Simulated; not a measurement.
Debugging a single point of AlOs, space group Pm-3m (the DFT code, driven from Python).

Script `scf_alos.py`:
```python
# -*- coding: utf-8 -*-
"""SCF run for AlOs."""

import logging
import sys

import dft as az
import numpy as np

logging.basicConfig(stream=sys.stdout, format="[%(levelname)s] %(message)s")
logger = logging.getLogger("calc")
logger.setLevel(logging.INFO)

MESH = (1, 1, 1)
CUTOFF = 450
OCCUPATIONS = "Marzari-Vanderbilt"
SMEARING_WIDTH = 0.05
MAX_ITERATIONS = 95


def main():
    system = (
        az.Lattice.cubic(2.997912)
        .space_group(221)
        .atom("Al", (0.0, 0.0, 0.0))
        .atom("Os", (0.5, 0.5, 0.5))
    )

    # settings of the run
    calculation = (
        system.calculation()
        .kpoints(*MESH)
        .basis(CUTOFF)
        .functional(az.Functional.PBESOL)
        .occupations(OCCUPATIONS, width=SMEARING_WIDTH)
        .scf(max_iterations=MAX_ITERATIONS)
        .band_table()
        .forces()
        .bader_charges()
        .density_of_states(energy_step=0.05, projected=True)
    )
    history = []
    result = calculation.session().plan().execute(on_event=lambda event: history.append(event["data"]["dr2_ev"]) if event["event"] == "scf_iter" else None)
    report = result.report
    print("density residual by iteration (eV):", " ".join(f"{value:.1e}" for value in history[:40]))

    energy = report["free_energy_ev"]
    logger.info("AlOs: {:.6f} eV = {:.6f} Ry = {:.6f} Ha".format(energy, energy / 13.605693, energy / 27.211386))
    logger.info("Fermi level {:.4f} eV, {} k-points, {} symmetry operations".format(report["fermi_energy_ev"], report["n_kpoints"], report["n_symmetry_ops"]))

    edges = report.get("band_edges_ev")
    if edges:
        logger.info(f"band edges on the mesh: {edges[0]:.3f} and {edges[1]:.3f} eV, gap {edges[1] - edges[0]:.3f} eV")
    else:
        print("no band edges reported (a metal, or a gap too narrow for this smearing); Fermi level", round(report["fermi_energy_ev"], 3), "eV")

    # forces in eV per angstrom
    forces = np.array(report["forces_ev_ang"])
    norms = np.linalg.norm(forces, axis=1)
    logger.info("largest force {:.4f} eV/A on atom {}".format(norms.max(), norms.argmax()))
    print(np.array2string(forces, precision=4, suppress_small=True))

    charges = result.bader_charges()
    for atom in charges.atoms:
        logger.info(f"Bader charge {atom.symbol:2s} {atom.partial_charge_e:+.3f} e")

    # first and second moments of the projected d states
    dos = result.density_of_states()
    energy = np.asarray(dos.energies_ev) - dos.fermi_ev
    window = (energy > -10) & (energy < 3)
    for index, site in enumerate(result.projected_density_of_states().sites):
        for shell in site.shells:
            if shell.l == 2:
                g = sum(np.sum(part.g_bin_mean_per_ev, axis=0) for part in shell.curves)[window]
                if g.sum() > 1e-6:
                    centre = (g * energy[window]).sum() / g.sum()
                    width = np.sqrt((g * (energy[window] - centre) ** 2).sum() / g.sum())
                    logger.info(f"site {index} {site.species} {shell.label}: centre {centre:.3f} eV, rms width {width:.3f} eV")


if __name__ == "__main__":
    main()
```

Running `python scf_alos.py` prints:
```text
density residual by iteration (eV): 8.9e+00 6.0e-01 4.1e-02 6.2e-04 3.3e-04 3.2e-05 4.6e-07 1.5e-09
[INFO] AlOs: -11772.053139 eV = -865.229955 Ry = -432.614977 Ha
[INFO] Fermi level 20.7210 eV, 1 k-points, 48 symmetry operations
no band edges reported (a metal, or a gap too narrow for this smearing); Fermi level 20.721 eV
[INFO] largest force 0.0000 eV/A on atom 0
[[ 0. -0. -0.]
 [ 0. -0. -0.]]
[INFO] Bader charge Al +2.268 e
[INFO] Bader charge Os -2.056 e
[INFO] site 1 Os 5D: centre -2.210 eV, rms width 2.754 eV
```

No error stopped it. What is wrong with the input all the same?

The fault: a single k-point is too coarse for this small cell. The change:

```diff
--- before
+++ after
@@ -13,3 +13,2 @@
 
-MESH = (1, 1, 1)
 CUTOFF = 450
@@ -31,3 +30,3 @@
         system.calculation()
-        .kpoints(*MESH)
+        .kpoints(9)
         .basis(CUTOFF)
```

After the fix:

```console
$ python scf_alos.py
density residual by iteration (eV): 1.1e-02 1.2e-03 1.7e-05 6.0e-08 4.4e-10
[INFO] AlOs: -11776.341539 eV = -865.545146 Ry = -432.772573 Ha
[INFO] Fermi level 17.4269 eV, 35 k-points, 48 symmetry operations
no band edges reported (a metal, or a gap too narrow for this smearing); Fermi level 17.427 eV
[INFO] largest force 0.0000 eV/A on atom 1
[[-0. -0. -0.]
 [-0.  0. -0.]]
[INFO] Bader charge Al +2.147 e
[INFO] Bader charge Os -2.147 e
[INFO] site 1 Os 5D: centre -1.922 eV, rms width 2.241 eV
```

Reading the output:
- Total energies depend on the potentials; only differences at equal settings carry meaning. A total without «per atom» is that of the cell as typed.
- The mesh is modest for a metal, so energies can be off by several to tens of meV an atom and pressures by half a GPa or more; differences at equal mesh fare better.
- The zero of the levels is a convention of the potentials, so an absolute Fermi energy is no work function.
- Projections exist only for the shells that the potentials hold, some of them semicore, and samples at single energies can miss narrow peaks.
- The structure comes from a database of computed cells and needn't be a stable or known phase.
- Levels are Kohn-Sham eigenvalues on this mesh, without spin-orbit coupling.
- The computed bands are complete only to about 8.9 eV above the Fermi level; beyond that the density of states is undercounted.
- A band centre counts only the states inside the window taken.
- Wall time of the script: 15 s on 1 thread of Arm Neoverse V1, with other jobs on the host, peak memory 0.35 GiB.
